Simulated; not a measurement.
# C₂H₆BN: one molecule under many settings

How do the results and run time of C₂H₆BN respond when the settings are drawn wide?

Method: the settings change from run to run; program: unnamed code, Gaussian basis.

## (1) The molecule

An earlier PBE0-D4 in a triple-zeta def2 set relaxation fixed the geometry.

SMILES `B1CCN1`, 10 atoms, charge 0, spin multiplicity 1.

Atoms are counted from 1 here; the program's logs count them from 0.

Bond lengths: B1–C2 1.595 Å, B1–N4 1.394 Å, B1–H5 1.195 Å, C2–C3 1.550 Å, C2–H6 1.091 Å, C2–H7 1.091 Å, C3–N4 1.460 Å, C3–H8 1.095 Å, C3–H9 1.095 Å, N4–H10 1.006 Å. Angles: C2–B1–N4 91.0°, C2–B1–H5 138.8°, N4–B1–H5 130.2°, B1–C2–C3 83.8°, B1–C2–H6 117.2°, B1–C2–H7 117.2°, C3–C2–H6 114.3°, C3–C2–H7 114.3°, H6–C2–H7 108.4°, C2–C3–N4 90.5°, C2–C3–H8 114.8°, C2–C3–H9 114.8°, N4–C3–H8 113.6°, N4–C3–H9 113.6°, H8–C3–H9 108.7°, B1–N4–C3 94.7°, B1–N4–H10 138.5°, C3–N4–H10 126.8°.

Geometry (Å):

```xyz
10
charge 0, multiplicity 1
B    -0.1995    0.7026   -0.9376
C     0.1489    0.7872    0.6169
C     0.1255   -0.7601    0.5340
N    -0.1931   -0.6906   -0.8892
H    -0.4025    1.4415   -1.8543
H    -0.6093    1.2135    1.2761
H     1.1185    1.2080    0.8891
H    -0.6533   -1.2405    1.1351
H     1.0834   -1.2461    0.7460
H    -0.3354   -1.4669   -1.5131
```

## (2) B3LYP5/def2-SVPD

Set apart from the defaults: density fitting with cc-pVTZ-jkfit, relativity set to scalar, high accuracy.

in.yaml reads:

```yaml
crystal:
  periodic: [false, false, false]
  atoms:
    - {symbol: B, position_ang: [-0.199493, 0.702568, -0.937626]}
    - {symbol: C, position_ang: [0.148939, 0.787243, 0.616912]}
    - {symbol: C, position_ang: [0.125478, -0.760051, 0.533973]}
    - {symbol: N, position_ang: [-0.193132, -0.690590, -0.889156]}
    - {symbol: H, position_ang: [-0.402521, 1.441512, -1.854312]}
    - {symbol: H, position_ang: [-0.609332, 1.213487, 1.276125]}
    - {symbol: H, position_ang: [1.118523, 1.208009, 0.889088]}
    - {symbol: H, position_ang: [-0.653303, -1.240542, 1.135090]}
    - {symbol: H, position_ang: [1.083356, -1.246067, 0.746045]}
    - {symbol: H, position_ang: [-0.335414, -1.466869, -1.513138]}
basis:
  gaussian: {orbitals: def2-SVPD, fitting: {mean_field: cc-pVTZ-jkfit}}
hamiltonian: {xc: {name: B3LYP5}, pseudopotentials: {relativity: scalar}}
accuracy: high
```

The run is started by

```
dft run in.yaml --threads 2 --pin off --events-out ev --progress --plain --max-ram 4352MiB
```

The program printed:

```text
Functional definition: B3LYP5
  name "B3LYP5"
  cite "Stephens, Devlin, Chabalowski & Frisch, J. Phys. Chem. 98, 11623 (1994) doi:10.1021/j100096a001"
  cite "Becke, Phys. Rev. A 38, 3098 (1988) doi:10.1103/PhysRevA.38.3098"
  cite "Lee, Yang & Parr, Phys. Rev. B 37, 785 (1988) doi:10.1103/PhysRevB.37.785"
  cite "Vosko, Wilk & Nusair, Can. J. Phys. 58, 1200 (1980) doi:10.1139/p80-159"
  parameter a0 = 0.2
  parameter ax = 0.72
  parameter ac = 0.81
  exchange = (1 - a0 - ax)*slater_x + ax*b88_x + a0*exact_x
  correlation = (1 - ac)*vwn5_c + ac*lyp_c
496 factors; integrals over basis functions are off by at most 1.1e-1 eV
mean field evaluation 1: about -4326.1835 eV, gradient 5.9e1 eV
mean field evaluation 2: about -4315.4065 eV, gradient 8.9e1 eV
mean field evaluation 4: about -4334.1552 eV, gradient 6.0e0 eV
mean field evaluation 8: about -4334.2371 eV, gradient 5.5e-2 eV
mean field evaluation 16: about -4334.2371 eV, gradient 1.3e-6 eV
mean field -4334.23709958 eV, -159.2802755581 hartree, gradient 3.1e-8 eV, S^2 0.000000; 0 other end points of the search recorded, 0 dependent functions left out
reference -4334.23714224 eV, -159.2802771259 hartree; 15, 15 occupied and 113, 113 virtual orbitals, 496 factors
Total energy: -4334.23714224 eV, -159.2802771259 hartree
Relativity: scalar
```

It took 2.5 s on 2 threads of AMD EPYC 9B14, shared host.

## (3) r2SCANh/aug-cc-pVTZ

Set apart from the defaults: high accuracy, the search for lower states set to off.

in.yaml, as its differences from that of step 2:

```diff
@@ -14,4 +14,6 @@
 basis:
-  gaussian: {orbitals: def2-SVPD, fitting: {mean_field: cc-pVTZ-jkfit}}
-hamiltonian: {xc: {name: B3LYP5}, pseudopotentials: {relativity: scalar}}
+  gaussian: {orbitals: aug-cc-pVTZ}
+hamiltonian: {xc: {name: r2SCANh}}
 accuracy: high
+scf: {lower_state_search: off}
+output: {forces: true}
```

Same command.

The program printed, shortened:

```text
Functional definition: r2SCANh
  name "r2SCANh"
  cite "Bursch, Neugebauer, Ehlert & Grimme, J. Chem. Phys. 156, 134105 (2022) doi:10.1063/5.0086040"
  cite "Furness, Kaplan, Ning, Perdew & Sun, J. Phys. Chem. Lett. 11, 8208 (2020) doi:10.1021/acs.jpclett.0c02405"
  cite "Furness, Kaplan, Ning, Perdew & Sun, J. Phys. Chem. Lett. 11, 9248 (2020) doi:10.1021/acs.jpclett.0c03077"
  parent r2scan
[...]
4765 factors; integrals over basis functions are off by at most 3.2e-9 eV
[...]
mean field -4336.92552889 eV, -159.3790735129 hartree, gradient 6.9e-8 eV, S^2 0.000000; 0 other end points of the search recorded, 0 dependent functions left out
[...]
reference -4336.92553064 eV, -159.3790735773 hartree; 15, 15 occupied and 307, 307 virtual orbitals, 4765 factors
Total energy: -4336.92553064 eV, -159.3790735773 hartree
[...]
Atom 1 at     0.148939     0.787243     0.616912 Å, force     0.015891     0.151278     0.066013 eV/Å
Atom 2 at     0.125478    -0.760051     0.533973 Å, force     0.044617    -0.145669     0.203436 eV/Å
Atom 3 at    -0.193132    -0.690590    -0.889156 Å, force    -0.041526    -0.140284    -0.184760 eV/Å
Atom 4 at    -0.402521     1.441512    -1.854312 Å, force     0.012220    -0.046376     0.054465 eV/Å
Atom 5 at    -0.609332     1.213487     1.276125 Å, force     0.059801    -0.034255    -0.042559 eV/Å
Atom 6 at     1.118523     1.208009     0.889088 Å, force    -0.072368    -0.033717    -0.012710 eV/Å
Atom 7 at    -0.653303    -1.240542     1.135090 Å, force     0.050715     0.033366    -0.047570 eV/Å
Atom 8 at     1.083356    -1.246067     0.746045 Å, force    -0.065972     0.033926    -0.021523 eV/Å
Atom 9 at    -0.335414    -1.466869    -1.513138 Å, force     0.009550     0.041477     0.041667 eV/Å
Dipole moment:     0.010607    -0.280827     0.051322 e Å
Checks for a lower state left out: stability, starts, cluster_reference, orbital_swaps, neighbouring_geometries, increment
```

Run time: 39 s. Hardware: 2 threads of AMD EPYC 9B14, shared host; peak memory 2.5 GiB.

Largest force 0.254 eV/Å, dipole 1.37 D.

## (4) revPBE/def2-TZVPP

Set apart from the defaults: coordinates scaled by 1.05, density fitting with cc-pVTZ-jkfit, D3(BJ) with three-body dispersion.

in.yaml reads:

```yaml
crystal:
  periodic: [false, false, false]
  atoms:
    - {symbol: B, position_ang: [-0.209468, 0.737697, -0.984508]}
    - {symbol: C, position_ang: [0.156386, 0.826605, 0.647758]}
    - {symbol: C, position_ang: [0.131752, -0.798053, 0.560671]}
    - {symbol: N, position_ang: [-0.202789, -0.725119, -0.933614]}
    - {symbol: H, position_ang: [-0.422647, 1.513588, -1.947028]}
    - {symbol: H, position_ang: [-0.639799, 1.274161, 1.339931]}
    - {symbol: H, position_ang: [1.174449, 1.268409, 0.933542]}
    - {symbol: H, position_ang: [-0.685969, -1.302569, 1.191844]}
    - {symbol: H, position_ang: [1.137523, -1.308370, 0.783348]}
    - {symbol: H, position_ang: [-0.352184, -1.540213, -1.588795]}
basis:
  gaussian: {orbitals: def2-TZVPP, fitting: {mean_field: cc-pVTZ-jkfit}}
hamiltonian: {xc: {name: revPBE}, dispersion: d3bjatm}
output: {forces: true}
```

Launched as before.

The program printed, shortened:

```text
Functional definition: revPBE
  name "revPBE"
  cite "Zhang & Yang, Phys. Rev. Lett. 80, 890 (1998) doi:10.1103/PhysRevLett.80.890"
  cite "Perdew, Burke & Ernzerhof, Phys. Rev. Lett. 77, 3865 (1996) doi:10.1103/PhysRevLett.77.3865"
[...]
496 factors; integrals over basis functions are off by at most 6.9e-1 eV
[...]
mean field -4338.21167071 eV, -159.4263383532 hartree, gradient 4.4e-5 eV, S^2 0.000000; 0 other end points of the search recorded, 0 dependent functions left out
[...]
reference -4338.21172678 eV, -159.4263404138 hartree; 15, 15 occupied and 193, 193 virtual orbitals, 496 factors
Total energy: -4338.64240590 eV, -159.4421675793 hartree
Atom 0 at    -0.209468     0.737697    -0.984508 Å, force     0.093489    -1.139515     0.436908 eV/Å
Atom 1 at     0.156386     0.826605     0.647758 Å, force    -0.069024    -0.319036    -0.306140 eV/Å
Atom 2 at     0.131752    -0.798053     0.560671 Å, force    -0.034019     0.112548    -0.151261 eV/Å
Atom 3 at    -0.202789    -0.725119    -0.933614 Å, force     0.102907     0.806651     0.446555 eV/Å
Atom 4 at    -0.422647     1.513588    -1.947028 Å, force     0.185167    -0.705674     0.835902 eV/Å
Atom 5 at    -0.639799     1.274161     1.339931 Å, force     0.917258    -0.587811    -0.812829 eV/Å
Atom 6 at     1.174449     1.268409     0.933542 Å, force    -1.179814    -0.581065    -0.342883 eV/Å
Atom 7 at    -0.685969    -1.302569     1.191844 Å, force     0.918404     0.603429    -0.795286 eV/Å
Atom 8 at     1.137523    -1.308370     0.783348 Å, force    -1.166226     0.610202    -0.328360 eV/Å
Atom 9 at    -0.352184    -1.540213    -1.588795 Å, force     0.231856     1.200271     1.017394 eV/Å
Dipole moment:     0.010384    -0.285289     0.050393 e Å
```

Run time: 1.6 s. Hardware: 2 threads of AMD EPYC 9B14, shared host.

Largest force 1.590 eV/Å, dipole 1.39 D.

## (5) wB97X-V/def2-mTZVPP

Options: relativity set to scalar.

in.yaml reads:

```yaml
crystal:
  periodic: [false, false, false]
  atoms:
    - {symbol: B, position_ang: [-0.199493, 0.702568, -0.937626]}
    - {symbol: C, position_ang: [0.148939, 0.787243, 0.616912]}
    - {symbol: C, position_ang: [0.125478, -0.760051, 0.533973]}
    - {symbol: N, position_ang: [-0.193132, -0.690590, -0.889156]}
    - {symbol: H, position_ang: [-0.402521, 1.441512, -1.854312]}
    - {symbol: H, position_ang: [-0.609332, 1.213487, 1.276125]}
    - {symbol: H, position_ang: [1.118523, 1.208009, 0.889088]}
    - {symbol: H, position_ang: [-0.653303, -1.240542, 1.135090]}
    - {symbol: H, position_ang: [1.083356, -1.246067, 0.746045]}
    - {symbol: H, position_ang: [-0.335414, -1.466869, -1.513138]}
basis:
  gaussian: {orbitals: def2-mTZVPP}
hamiltonian: {xc: {name: wB97X-V}, pseudopotentials: {relativity: scalar}}
output: {forces: true}
```

Same command.

The program printed, shortened:

```text
Functional definition: wB97X-V
  name "wB97X-V"
  cite "Mardirossian & Head-Gordon, Phys. Chem. Chem. Phys. 16, 9904 (2014) doi:10.1039/C3CP54374A"
  cite "Becke, J. Chem. Phys. 107, 8554 (1997) doi:10.1063/1.475007"
  cite "Vydrov & Van Voorhis, J. Chem. Phys. 133, 244103 (2010) doi:10.1063/1.3521275"
[...]
      + integral(e_c_pw_opposite_spin*poly(b97_u_opposite, cos0, cos1)) + vv10(b, c)
1033 factors; integrals over basis functions are off by at most 1.2e-3 eV
239 factors; integrals over basis functions are off by at most 1.2e-5 eV
[...]
mean field -4340.12833343 eV, -159.4967744089 hartree, gradient 2.5e-5 eV, S^2 0.000000; 0 other end points of the search recorded, 0 dependent functions left out
[...]
reference -4340.12833157 eV, -159.4967743405 hartree; 15, 15 occupied and 96, 96 virtual orbitals, 1033 factors
Total energy: -4340.12833157 eV, -159.4967743405 hartree
Relativity: scalar
Atom 0 at    -0.199493     0.702568    -0.937626 Å, force    -0.036484     0.174660    -0.162090 eV/Å
Atom 1 at     0.148939     0.787243     0.616912 Å, force     0.028535     0.197742     0.121748 eV/Å
Atom 2 at     0.125478    -0.760051     0.533973 Å, force     0.073378    -0.209746     0.332749 eV/Å
Atom 3 at    -0.193132    -0.690590    -0.889156 Å, force    -0.069249    -0.151748    -0.308373 eV/Å
Atom 4 at    -0.402521     1.441512    -1.854312 Å, force    -0.003425     0.013763    -0.016240 eV/Å
Atom 5 at    -0.609332     1.213487     1.276125 Å, force    -0.056452     0.023590     0.043866 eV/Å
Atom 6 at     1.118523     1.208009     0.889088 Å, force     0.069985     0.023306     0.015794 eV/Å
Atom 7 at    -0.653303    -1.240542     1.135090 Å, force    -0.049791    -0.016409     0.017446 eV/Å
Atom 8 at     1.083356    -1.246067     0.746045 Å, force     0.052367    -0.016543    -0.005534 eV/Å
Atom 9 at    -0.335414    -1.466869    -1.513138 Å, force    -0.008864    -0.038615    -0.039367 eV/Å
Dipole moment:     0.011349    -0.281798     0.054637 e Å
```

It took 3.8 s on 2 threads of AMD EPYC 9B14, shared host.

Largest force 0.400 eV/Å, dipole 1.38 D.

## (6) revPBE/def2-mTZVPP

Set apart from the defaults: charge +1, multiplicity 2, restricted open-shell orbitals, a point charge of 0.50 e beside it, D4 dispersion, high accuracy.

in.yaml, as its differences from that of step 5:

```diff
@@ -14,4 +14,6 @@
 basis:
-  gaussian: {orbitals: def2-mTZVPP}
-hamiltonian: {xc: {name: wB97X-V}, pseudopotentials: {relativity: scalar}}
-output: {forces: true}
+  gaussian: {orbitals: def2-mTZVPP, point_charges: [{charge: 0.50, position_ang: [4.894, 0.840, -0.147]}]}
+total_charge: 1
+magnetization: {spin_polarized: false, initial_magnetization: 1}
+hamiltonian: {xc: {name: revPBE}, dispersion: d4}
+accuracy: high
```

The command is unchanged.

The program printed, shortened:

```text
Functional definition: revPBE
  name "revPBE"
  cite "Zhang & Yang, Phys. Rev. Lett. 80, 890 (1998) doi:10.1103/PhysRevLett.80.890"
  cite "Perdew, Burke & Ernzerhof, Phys. Rev. Lett. 77, 3865 (1996) doi:10.1103/PhysRevLett.77.3865"
[...]
2471 factors; integrals over basis functions are off by at most 3.6e-9 eV
[...]
mean field -4327.11921318 eV, -159.0186980575 hartree, gradient 1.1e-8 eV, S^2 0.750000; 7 other end points of the search recorded, 0 dependent functions left out
reference -4327.11921787 eV, -159.0186982300 hartree; 15, 14 occupied and 96, 97 virtual orbitals, 2471 factors
Total energy: -4327.59300978 eV, -159.0361097616 hartree
```

Wall time 11 s (2 threads of AMD EPYC 9B14, shared host); peak memory 0.45 GiB.

[end of part 1 of 2]
